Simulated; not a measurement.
ScF3 under changes of volume

One of the cells (16.150 Å³/atom); the others are scaled copies at fixed shape and fractional positions:

```
Sc F
1.0
     4.01245    0.00000    0.00000
     0.00000    4.01245    0.00000
     0.00000    0.00000    4.01245
Sc F
1 3
Direct
  0.00000 0.00000 0.00000
  0.00000 0.00000 0.50000
  0.00000 0.50000 0.00000
  0.50000 0.00000 0.00000
```

```yaml
Program: an electronic-structure code
Functional: SVWN5
Potentials_or_basis: built-in PAW
Cutoff: "420 eV (not typed: the program's choice for these potentials)"
k_mesh: 7 × 7 × 7
Occupations: fermi-dirac, width 0.05 eV
Spin: no spin polarisation
```

| volume (Å³/atom) | energy over the lowest point (meV/atom) | pressure (GPa) | gap on the mesh (eV) |
| --- | --- | --- | --- |
| 15.181 | 4.92 | 3.6 | 6.56 |
| 15.504 | 0.02 | 1.2 | 6.45 |
| 15.827 | 0.00 | -1.0 | 6.35 |
| 16.150 | 4.09 | -3.0 | 6.24 |
| 16.473 | ? | ? | ? |
| 16.796 | 23.17 | -6.4 | 6.04 |
| 17.119 | 37.56 | -7.8 | 5.94 |

What does the run at 16.473 Å³/atom give?

Energy over the lowest point 11.97 meV/atom; pressure -4.8 GPa; gap on the mesh 6.14 eV.

Worked out: A Birch-Murnaghan fit of order 3 (a polynomial in V^(-2/3)) to the other rows has its minimum at 15.67 Å³/atom with B0 = V·E''(V) = 107 GPa and B' = 4.3. It gives 11.94 meV/atom at 16.473 Å³/atom, against the run's 11.97, and -dE/dV = -4.8 GPa, against -4.8. A straight line through the other rows of the gap, of slope -5.16 eV per unit of ln V, gives 6.14 eV, against the run's 6.14.

Energies are extrapolated to zero smearing.

Caveats: odd divisions of the mesh miss points on the zone boundary, where band edges often lie, so the gap on the mesh can be too wide; the PAW data sets come from PBE, with cores solved anew for the run's functional, which leaves a small shift of forces and pressure.

A mesh can miss the band edges.

Cost: 7 timed runs behind this (SVWN5 single point; inputs of 4 atoms) took 0.94 to 1.2 s of wall time each (median 1.2 s), on 2 threads of Arm Neoverse V1. Launch command: `dft run input.yaml --threads 2 --pin off --max-ram 5120MiB --backend cpu --events-out ev --progress --plain --runs-dir out`. The hosts were shared, so the times are rough. The program was a development build.
